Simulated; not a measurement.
# FeGe2 (I4/mcm): the volume at zero pressure, part 4 of 4

Where does the pressure of FeGe2 (I4/mcm) vanish?

DFT r²SCAN, scalar-relativistic, plane waves, PAW. Earlier steps stand in the parts before.

**5. Volume adjusted, run 4**

Contents of input.yaml:

```yaml
crystal:
  lattice:
    - [-2.9625794826, 2.9625794826, 2.4535606322]
    - [2.9625794826, -2.9625794826, 2.4535606322]
    - [2.9625794826, 2.9625794826, -2.4535606322]
  atoms:
    - { symbol: Fe, position: [0.75, 0.75, 0.0], spin: 2.15 }
    - { symbol: Fe, position: [0.25, 0.25, 0.0], spin: 2.15 }
    - { symbol: Ge, position: [0.1546405293, 0.6546405293, 0.8092810587] }
    - { symbol: Ge, position: [0.3453594707, 0.1546405293, 0.5] }
    - { symbol: Ge, position: [0.6546405293, 0.8453594707, 0.5] }
    - { symbol: Ge, position: [0.8453594707, 0.3453594707, 0.1907189413] }
basis:
  ecutwfc: 500
  ecutrho_ratio: 4
kpoints:
  mp_grid: { grid: [10, 10, 10] }
hamiltonian:
  xc: r2scan
scf:
  occupations: { method: gaussian, width: 0.05 }
output:
  forces: true
  stress: true
  eigenvalues: true
  populations: true
magnetization:
  spin_polarized: true
relax:
  f_tol: 0.01
  max_steps: 40
  cell: { stress_tol: 0.1, fix: [volume] }
```

Started as:

```bash
$ dft run input.yaml --threads 2 --pin off --max-ram 5120MiB --backend cpu --events-out ev --progress --plain --runs-dir out
```

Standard output:

```text
Warning: RAYON_NUM_THREADS=2 ignored (pool sized by the plan → 2); use --threads N
Engine: dft, x86_64-unknown-linux-gnu
Pseudopotentials: kind: paw
Pseudopotential: Fe, paw, valence charge 16, recommended cutoff 500 eV (meta_gga), Fe.paw
Pseudopotential: Ge, paw, valence charge 14, recommended cutoff 500 eV (meta_gga), Ge.paw
Functional definition: r2SCAN
  parameter k0 = 0.174
  parameter k1 = 0.065
  parameter a1 = 4.9479
  exchange = r2scan_x(k0 = k0, k1 = k1, a1 = a1)
  correlation = r2scan_c
Crystal: 6 atoms, lattice volume = 86.138 Å³
Basis set: ecut = 500 eV, 2185 PW (Γ), exchange–correlation on 144×144×144 points (64 copies of the dense FFT grid, shifted against one another)
Bands: 56, of which v1, the nominal top of the filled ones, is band 44 counted from 1 (43 counted from 0)
Symmetry: 16 space group operations
Space group: I4/mcm (ITA 140), of the structure as read, at distance tolerance 4.4e-5 Å
Magnetic group: BNS 140.541 (UNI 1201), of the structure as read, at distance tolerance 4.4e-5 Å
k-points: 102 of 1000
Non-local potential: Fe, projectors of the file, l = 0: 3, l = 1: 2, l = 2: 3, l = 3: 1
Non-local potential: Ge, projectors of the file, l = 0: 2, l = 1: 2, l = 2: 3, l = 3: 1
PAW form: soft (Blöchl's): semilocal exchange-correlation on the pseudo side does not see the compensation charge
PAW frozen core: Fe, regenerated for the run's functional (the file was generated under x = pbe(κ = 0.804, μ = 0.2195149727645171), c = pbe(β = 0.06672455060314922))
PAW frozen core: Ge, regenerated for the run's functional (the file was generated under x = pbe(κ = 0.804, μ = 0.2195149727645171), c = pbe(β = 0.06672455060314922))
PAW one-centre angular grid: Fe, 590 points (default); XC on 160 Gauss nodes
PAW one-centre angular grid: Ge, 590 points (default); XC on 160 Gauss nodes
Initial density: superposition of atomic densities (chi_scale 0.1, normalization cell)
Starting moments: Σ|m| = 4.3 μB on 2 of 6 sites
Initial wavefunctions: pseudopotential atomic-orbital guess
Functional: x = r2scan, c = r2scan; τ floored in thin density (d = 2e-4 eV/Å³)
iter 1 solved again at ethr=1.59e-3 eV; its pass at ethr=3.10e-3 eV (dr2=1.40e0 eV) is discarded
SCF iter   1: F=—  HF=-26180.603748 eV  |F-HF|=—  |Δ(HF+E_count)|=         —  Δρ=3.60e-2 (↑1.81e-2 ↓3.60e-2)  dr2=1.55e0  dr2_τ=1.67e-2  dr2_m=2.04e-1  M=3.652 μB ∫|m|=4.625 μB  β_m=1.00  ethr=1.59e-3  ⟨swp⟩=2.8  Hψ=55304  notcnv=0
Mixer restart at iter 1: flushing history
preconditioner: auto → Kerker (q_TF=auto, 2.738 Å⁻¹)  [metal: Δε(μ)=0.004 eV  Ē_g=19.785 eV  σ=0.050 eV  W_gap=0.05  n_scr=34 (ndim 8)  ℏωp=33.9 eV  f_vac=0.000  D(μ)=3.45/eV (n_scr^D=18)]
spin=Collinear: Kerker preconditioning applied to the charge; magnetization (m = ρ↑ − ρ↓) channel mixes plain (no charge-response kernel on spin).
SCF iter   2: F=—  HF=-26180.807908 eV  |F-HF|=—  |Δ(HF+E_count)|=   2.04e-1  Δρ=1.70e-2 (↑1.53e-2 ↓1.70e-2)  dr2=1.30e0  dr2_τ=2.42e-3  dr2_m=1.68e-2  M=3.523 μB ∫|m|=4.796 μB  β_m=1.00  ethr=1.59e-3  ⟨swp⟩=2.9  Hψ=20564  notcnv=0  defer=813  κ⁻¹=1.0e0(r=1)
SCF iter   3: F=—  HF=-26181.456317 eV  |F-HF|=—  |Δ(HF+E_count)|=   6.48e-1  Δρ=1.53e-2 (↑1.37e-2 ↓1.53e-2)  dr2=1.29e0  dr2_τ=9.86e-4  dr2_m=3.04e-3  M=3.489 μB ∫|m|=4.785 μB  β_m=1.00  ethr=1.48e-3  ⟨swp⟩=2.0  Hψ=14585  notcnv=0  defer=1004  κ⁻¹=9.9e-3(r=2)
SCF iter   4: F=—  HF=-26182.784085 eV  |F-HF|=—  |Δ(HF+E_count)|=    1.33e0  Δρ=8.32e-3 (↑8.32e-3 ↓7.64e-3)  dr2=5.94e-1  dr2_τ=8.19e-4  dr2_m=1.27e-3  M=3.408 μB ∫|m|=4.640 μB  β_m=1.00  ethr=1.47e-3  ⟨swp⟩=2.9  Hψ=16304  notcnv=0  defer=1024  κ⁻¹=6.4e-3(r=3)
SCF iter   5: F=—  HF=-26181.809233 eV  |F-HF|=—  |Δ(HF+E_count)|=   9.75e-1  Δρ=7.99e-3 (↑7.31e-3 ↓7.99e-3)  dr2=8.59e-2  dr2_τ=2.04e-3  dr2_m=9.01e-4  M=3.309 μB ∫|m|=4.497 μB  β_m=1.00  ethr=6.75e-4  ⟨swp⟩=3.0  Hψ=21922  notcnv=0  defer=966  κ⁻¹=4.8e-3(r=4)
SCF iter   6: F=—  HF=-26182.597694 eV  |F-HF|=—  |Δ(HF+E_count)|=         —  Δρ=4.81e-3 (↑4.81e-3 ↓2.73e-3)  dr2=2.98e-2  dr2_τ=3.40e-4  dr2_m=1.32e-3  M=3.286 μB ∫|m|=4.558 μB  β_m=1.00  ethr=9.76e-5  ⟨swp⟩=3.0  Hψ=24345  notcnv=0  defer=961
Mixer restart at iter 6: flushing history
SCF iter   7: F=—  HF=-26182.642329 eV  |F-HF|=—  |Δ(HF+E_count)|=   4.46e-2  Δρ=3.71e-3 (↑3.44e-3 ↓3.71e-3)  dr2=3.29e-2  dr2_τ=2.98e-4  dr2_m=5.21e-5  M=3.298 μB ∫|m|=4.558 μB  β_m=1.00  ethr=3.38e-5  ⟨swp⟩=2.0  Hψ=13407  notcnv=0  defer=970  κ⁻¹=1.0e0(r=1)
[... 13 lines left out ...]
SCF 1 converged in 20 iterations: F = -26182.697649 eV  dr2 = 9.87e-8
relax step   1: F+E_penalty+E_count = -26182.69764916 eV  Δ(F+E_penalty+E_count) = +0.000e0 eV  max|allowed force component| = 1.430e-3 eV/Å  Δτ_max = 0.0000 Å  P = -0.032 GPa  Ω = 86.138 Å³  fix = [volume]  reactions: volume -0.032 GPa  (20 SCF iters, dr2 threshold 1.00e-7 eV, accepted)
Initial density: handed on by an earlier stage of this run
Starting moments: Σ|m| = 4.3 μB on 2 of 6 sites; this step starts from the density that it was given
Initial wavefunctions: pseudopotential atomic-orbital guess (no wavefunctions were taken with the density)
[... 2 lines left out ...]
preconditioner: auto → Kerker (q_TF=auto, 2.512 Å⁻¹)  [metal: Δε(μ)=0.013 eV  Ē_g=20.235 eV  σ=0.050 eV  W_gap=0.15  n_scr=16 (ndim 8)  ℏωp=33.9 eV  f_vac=0.000  D(μ)=2.91/eV (n_scr^D=16)]
spin=Collinear: Kerker preconditioning applied to the charge; magnetization (m = ρ↑ − ρ↓) channel mixes plain (no charge-response kernel on spin).
[... 3 lines left out ...]
SCF iter   5: F=—  HF=-26182.697649 eV  |F-HF|=—  |Δ(HF+E_count)|=   1.11e-9  Δρ=6.03e-6 (↑6.03e-6 ↓5.57e-6)  dr2=9.03e-8  dr2_τ=8.60e-11  dr2_m=1.84e-10  M=3.330 μB ∫|m|=4.622 μB  β_m=1.00  ethr=1.11e-10  ⟨swp⟩=1.0  Hψ=11424  notcnv=0  κ⁻¹=2.8e-7(r=4)
SCF iter   6: F=—  HF=-26182.697649 eV  |F-HF|=—  |Δ(HF+E_count)|=   7.23e-9  Δρ=3.38e-6 (↑2.97e-6 ↓3.38e-6)  dr2=2.54e-8  dr2_τ=1.05e-10  dr2_m=9.26e-11  M=3.330 μB ∫|m|=4.622 μB  β_m=1.00  ethr=1.03e-10  ⟨swp⟩=1.6  Hψ=12394  notcnv=0  κ⁻¹=1.9e-7(r=5)
SCF iter   7: F=—  HF=-26182.697649 eV  |F-HF|=—  |Δ(HF+E_count)|=   7.52e-9  Δρ=6.61e-7 (↑3.77e-7 ↓6.61e-7)  dr2=4.60e-10  dr2_τ=1.16e-11  dr2_m=3.79e-11  M=3.330 μB ∫|m|=4.622 μB  β_m=1.00  ethr=2.89e-11  ⟨swp⟩=2.0  Hψ=17114  notcnv=0  κ⁻¹=1.5e-7(r=6)
SCF iter   8: F=—  HF=-26182.697649 eV  |F-HF|=—  |Δ(HF+E_count)|=  5.46e-11  Δρ=2.67e-7 (↑2.13e-7 ↓2.67e-7)  dr2=5.14e-11  dr2_τ=2.94e-12  dr2_m=1.28e-11  M=3.330 μB ∫|m|=4.622 μB  β_m=1.00  ethr=1.00e-12  ⟨swp⟩=2.0  Hψ=16807  notcnv=0  κ⁻¹=1.5e-7(r=7)
SCF iter   9: F=—  HF=-26182.697649 eV  |F-HF|=—  |Δ(HF+E_count)|=  1.13e-10  Δρ=2.92e-7 (↑2.92e-7 ↓1.22e-7)  dr2=1.24e-10  dr2_τ=8.19e-13  dr2_m=7.42e-12  M=3.330 μB ∫|m|=4.622 μB  β_m=1.00  ethr=1.00e-12  ⟨swp⟩=2.0  Hψ=17722  notcnv=0  κ⁻¹=7.1e-8(r=8)
SCF iter  10: F=—  HF=-26182.697649 eV  |F-HF|=—  |Δ(HF+E_count)|=  2.11e-10  Δρ=1.23e-7 (↑5.73e-8 ↓1.23e-7)  dr2=1.52e-11  dr2_τ=2.12e-13  dr2_m=4.45e-12  M=3.330 μB ∫|m|=4.622 μB  β_m=1.00  ethr=1.00e-12  ⟨swp⟩=1.8  Hψ=12418  notcnv=0  κ⁻¹=1.7e-6(r=8)
SCF iter  11: F=—  HF=-26182.697649 eV  |F-HF|=—  |Δ(HF+E_count)|=  8.00e-11  Δρ=8.54e-8 (↑8.54e-8 ↓6.89e-8)  dr2=2.84e-12  dr2_τ=1.41e-13  dr2_m=3.92e-12  M=3.330 μB ∫|m|=4.622 μB  β_m=1.00  ethr=1.00e-12  ⟨swp⟩=1.1  Hψ=11436  notcnv=0  κ⁻¹=2.5e-6(r=8)
SCF iter  12: F=—  HF=-26182.697649 eV  |F-HF|=—  |Δ(HF+E_count)|=    0.00e0  Δρ=6.56e-8 (↑2.88e-8 ↓6.56e-8)  dr2=6.18e-12  dr2_τ=2.27e-14  dr2_m=4.07e-13  M=3.330 μB ∫|m|=4.622 μB  β_m=1.00  ethr=1.00e-12  ⟨swp⟩=1.0  Hψ=11424  notcnv=0  κ⁻¹=4.0e-6(r=8)
SCF iter  13: F=—  HF=-26182.697649 eV  |F-HF|=—  |Δ(HF+E_count)|=  3.64e-12  Δρ=5.40e-8 (↑5.17e-8 ↓5.40e-8)  dr2=6.48e-12  dr2_τ=2.31e-14  dr2_m=1.47e-14  M=3.330 μB ∫|m|=4.622 μB  β_m=1.00  ethr=1.00e-12  ⟨swp⟩=1.0  Hψ=11424  notcnv=0  κ⁻¹=9.3e-7(r=8)
SCF iter  14: F=-26182.697649 eV  HF=-26182.697649 eV  |F-HF|=8.73e-11  |Δ(HF+E_count)|=  4.73e-11  Δρ=1.95e-7 (↑1.47e-7 ↓1.95e-7)  dr2=1.06e-10  dr2_τ=2.79e-13  dr2_m=6.04e-13  M=3.330 μB ∫|m|=4.622 μB  ethr=1.00e-12  ⟨swp⟩=2.2  Hψ=29640  notcnv=0
SCF 2 converged in 14 iterations: F = -26182.697649 eV  dr2 = 1.06e-10
relax step   2: F+E_penalty+E_count = -26182.69764922 eV  Δ(F+E_penalty+E_count) = -6.566e-8 eV  max|allowed force component| = 1.412e-3 eV/Å  Δτ_max = 0.0000 Å  P = -0.032 GPa  Ω = 86.138 Å³  fix = [volume]  reactions: volume -0.032 GPa  stress off target by 2.18e-2 GPa on what of the cell is left free  SCF on the basis re-selected at this cell (its energy is not comparable with the rows above)  (14 SCF iters)
basis re-selected at this cell: Δ(F+E_penalty+E_count) = -6.566e-8 eV, ΔP = +0.000 GPa vs the last step (what re-selecting the basis moved, of the pressure what is left beyond the Pulay correction that the steps carried, after the strain that the cell walked since its last selection, with what the two solves' SCF thresholds leave and, on support functions, any second-order correction that the steps lacked; it is no measure of the basis error at this ecutwfc). This SCF's stress stands 2.18e-2 GPa from its target on what of the cell is left free (relax.cell.stress_tol is 1.00e-1 GPa) and its largest allowed force component is 1.41e-3 eV/Å (relax.f_tol is 1.00e-2 eV/Å): within both
SCF converged after 14 iterations
Stability not checked: this state was not tested for a lower state beside it, because the mixer in use, unlike msr1, does not test its closes by its own steps (another_mixer; see scf.mixing.algorithm and scf.lower_state_search)
Magnetization: 3.3302 μB (45.6651 up, 42.3349 down)
Absolute magnetization: 4.6245 μB (∫|ρ↑−ρ↓|, with the PAW one-centre terms)
Spin contamination: 0.3461 ħ² per cell (⟨S²⟩ above its minimum at these occupations)
Per-site moments (μB) at R_I (Å): [(1.9646185964985576, 1.0120937607824998), (1.9646185964985572, 1.0120937607824998), (-0.08001339126160141, 1.0542521793161594), (-0.08001339126160131, 1.0542521793161594), (-0.0800133912616013, 1.0542521793161597), (-0.08001339126160184, 1.0542521793161594)]
Free energy (F): -26182.697649 eV
Harris-Foulkes:  -26182.697649 eV  (|F-HF|=8.73e-11)
Internal energy: -26182.694005 eV  (E = F + TS)
E sigma→0 (E₀):  -26182.695827 eV
Entropy (-TS):   -0.003645 eV (-0.607 meV/atom)
Fermi energy:    15.066826 eV
--- Per-component energies (eV) ---
  E_band       = -857.926463
  E_kinetic    = 1153.130341
  E_local      = -12725.777160  (includes V_loc(G=0)·N_el)
  E_nonlocal   = 2119.576144
  E_hartree    = 5552.985555
  E_xc         = -506.355759
  E_vxc        = -613.663435  (∫ρ·V_xc dr)
  E_paw        = -10889.921585  (= ΣΔE_a)
  E_vpaw       = -1937.212033  (= ΣTr[D̂ρ^β])
  E_aug_tail   = 0.000582  (compensation charges beyond the density's cutoff)
  E_vtau       = 40.048834  (kinetic-family band-sum trace: ∫τ·v_τ [+ j·A + Jᵃ·Aᵃ] dr)
  E_ewald      = -10881.410110
  E_core_change = -4.922013  (= ΣΔE_core)
  E_smearing   = -0.003645  (= −TS)
  E_closure    = -0.000000  (closes the sum)
  Σ components = -26182.697649   (vs F -26182.697649, Δ=0.00e0)
--- Forces (eV/Å), atoms counted from 1 ---
  atom   1  Fe     0.00000000     0.00000000     0.00000000
  atom   2  Fe     0.00000000     0.00000000     0.00000000
  atom   3  Ge    -0.00141151    -0.00141151     0.00000000
  atom   4  Ge    -0.00141151     0.00141151     0.00000000
  atom   5  Ge     0.00141151    -0.00141151     0.00000000
  atom   6  Ge     0.00141151     0.00141151    -0.00000000
  max |Σ_I F_I| component: 3.82e-17 eV/Å
--- Stress (GPa, compression-positive) ---
       -0.020667       0.000000       0.000000
        0.000000      -0.020667       0.000000
        0.000000      -0.000000      -0.053329
  P = ⅓ Tr σ = -0.0316 GPa (-0.316 kbar)
--- Band table (eV; the first three rows and the last of 204) ---
  k-point 0 ↑: bands = ["-76.7695", "-76.7340", "-41.8651", "-41.5729", "-41.3718", "-41.3718", "-41.3399", "-41.3399", "-10.3943", "-10.3780", "-10.3737", "-10.3649", "-10.3418", "-10.3418", "-10.3370", "-10.3370", "-10.3121", "-10.2966", "-10.2913", "-10.2913", "-10.2823", "-10.2709", "-10.2583", "-10.2583", "-10.2488", "-10.2126", "-10.2126", "-10.2101", "0.9222", "7.2629", "8.2514", "8.2514", "10.4803", "10.4803", "10.5508", "10.8345", "11.2771", "11.7629", "12.4054", "12.4305", "12.4305", "12.6924", "13.0347", "13.0591", "13.0591", "13.2331", "14.7537", "14.7537", "14.8784", "15.0682", "19.2545", "20.3554", "20.6708", "20.6708", "22.1128", "23.8771"]
  k-point 1 ↑: bands = ["-76.7695", "-76.7340", "-41.8651", "-41.5729", "-41.3719", "-41.3718", "-41.3399", "-41.3398", "-10.3958", "-10.3812", "-10.3795", "-10.3633", "-10.3422", "-10.3402", "-10.3372", "-10.3329", "-10.3075", "-10.2954", "-10.2940", "-10.2939", "-10.2775", "-10.2692", "-10.2600", "-10.2598", "-10.2487", "-10.2186", "-10.2119", "-10.2044", "1.0105", "7.0349", "8.0212", "8.2917", "9.9412", "10.4773", "10.9790", "11.1088", "11.1539", "11.8287", "11.9170", "12.4484", "12.6640", "12.7463", "12.7964", "13.0446", "13.0487", "13.7277", "14.7003", "15.1389", "15.2054", "15.3432", "19.2153", "19.3551", "19.9084", "21.8270", "23.0551", "23.7692"]
  k-point 2 ↑: bands = ["-76.7695", "-76.7340", "-41.8651", "-41.5729", "-41.3721", "-41.3718", "-41.3399", "-41.3398", "-10.4014", "-10.3908", "-10.3852", "-10.3587", "-10.3420", "-10.3378", "-10.3359", "-10.3260", "-10.3045", "-10.3003", "-10.2981", "-10.2870", "-10.2683", "-10.2659", "-10.2649", "-10.2638", "-10.2474", "-10.2242", "-10.2097", "-10.1999", "1.2732", "6.2923", "7.6440", "8.4067", "9.8087", "10.4677", "10.8839", "11.2147", "11.3135", "11.5296", "11.9722", "12.0741", "12.4836", "12.8121", "13.0255", "13.0430", "13.0900", "14.4929", "14.8811", "15.8908", "15.9944", "16.0762", "18.1984", "19.1109", "19.6846", "22.7453", "23.3339", "23.3518"]
  k-point 101 ↓: bands = ["-73.7895", "-73.7492", "-38.6193", "-38.6005", "-38.6005", "-38.5627", "-38.5627", "-38.2725", "-10.4342", "-10.4301", "-10.4260", "-10.3824", "-10.3467", "-10.3467", "-10.3321", "-10.3321", "-10.3292", "-10.3148", "-10.3148", "-10.2895", "-10.2839", "-10.2765", "-10.2679", "-10.2620", "-10.2620", "-10.2510", "-10.2252", "-10.2252", "4.3404", "4.8060", "4.8060", "6.3793", "7.6942", "8.2615", "11.9963", "11.9963", "12.9909", "13.1573", "14.1304", "14.4374", "14.6188", "15.3376", "16.0758", "16.4181", "16.4181", "16.6189", "17.8654", "17.8654", "19.1489", "19.1489", "19.2030", "21.0533", "21.0533", "21.8381", "22.4924", "24.9638"]
--- Relaxed structure (1 steps of the walk, 1 accepted, 1 SCFs on fresh bases) ---
  F+E_penalty+E_count = -26182.69764922 eV   max|allowed force component| = 1.412e-3 eV/Å   (the final SCF, on the basis selected at the relaxed cell)
  cell:  # Å, volume = 86.1384 Å³
    - [-2.9625794826, 2.9625794826, 2.4535606322]
    - [2.9625794826, -2.9625794826, 2.4535606322]
    - [2.9625794826, 2.9625794826, -2.4535606322]
  atoms:
    - { symbol: Fe, position: [0.75, 0.75, 0.0] }
    - { symbol: Fe, position: [0.25, 0.25, 0.0] }
    - { symbol: Ge, position: [0.15464052932499997, 0.6546405293249999, 0.80928105865] }
    - { symbol: Ge, position: [0.345359470675, 0.154640529325, 0.5] }
    - { symbol: Ge, position: [0.6546405293249998, 0.8453594706750001, 0.5] }
    - { symbol: Ge, position: [0.8453594706750001, 0.34535947067499995, 0.19071894134999995] }
--- Löwdin populations: 6 sites ---
  site symbol       q [e]    m [muB]
     0     Fe     15.5345     1.9812
     1     Fe     15.5345     1.9812
     2     Ge     14.1431    -0.1472
     3     Ge     14.1431    -0.1472
     4     Ge     14.1431    -0.1472
     5     Ge     14.1431    -0.1472
  spilling = 0.004073 (of n_electrons = 88.000000)
```

It took 7.9 min on 2 threads of Intel Xeon at 2.50GHz (Skylake/Cascade Lake), shared host; peak memory 1.3 GiB.

Relaxation path:

| step | energy from step 1 (meV/atom) | largest force component (eV/Å) | pressure (GPa) | volume (Å³/atom) |
| --- | --- | --- | --- | --- |
| 1 | 0.0 | 0.001 | -0.03 | 14.356 |
| 2 | 0.0 | 0.001 | -0.03 | 14.356 |

Step 1 is the start. Step 2 repeats the geometry before it on a plane-wave basis chosen anew for the final cell, which leaves the energy as it was.

In short: volume 14.356 Å³/atom, pressure -0.03 GPa, metallic, moments in the atoms' spheres Fe 1.96; Ge -0.08 μB.

**6. The runs together**

| run | functional | volume (Å³/atom) | pressure (GPa) | energy from the first of its functional (meV/atom) | k mesh |
| --- | --- | --- | --- | --- | --- |
| 1 | PBE | 14.388 | -0.02 | 0.0 | 6×6×6 |
| 2 | r2SCAN | 14.388 | -0.12 | 0.0 | 10×10×10 |
| 3 | r2SCAN | 14.330 | 0.10 | -0.1 | 10×10×10 |
| 4 | r2SCAN | 14.356 | -0.03 | 0.0 | 10×10×10 |

The functional changes along the chain: a cheaper one finds the volume first.

**7. What came out**

This closing draws on all 4 parts. Changes of volume or cell count from the first structure of part 1.

```
              quantity                                                                      value
                volume                                                             14.356 Å³/atom
              pressure                                                                  -0.03 GPa
     conventional cell  a = 5.925 Å, b = 5.925 Å, c = 4.907 Å, α = 90.00°, β = 90.00°, γ = 90.00°
       gap on the mesh                                                               none (metal)
moments in the spheres                                                       Fe 1.96; Ge -0.08 μB
```

The volume went from 14.31 to 14.36 Å³/atom (+0.3 %), where 0.03 GPa is left. Only the order of the starting moments is followed; others weren't tried in this session.
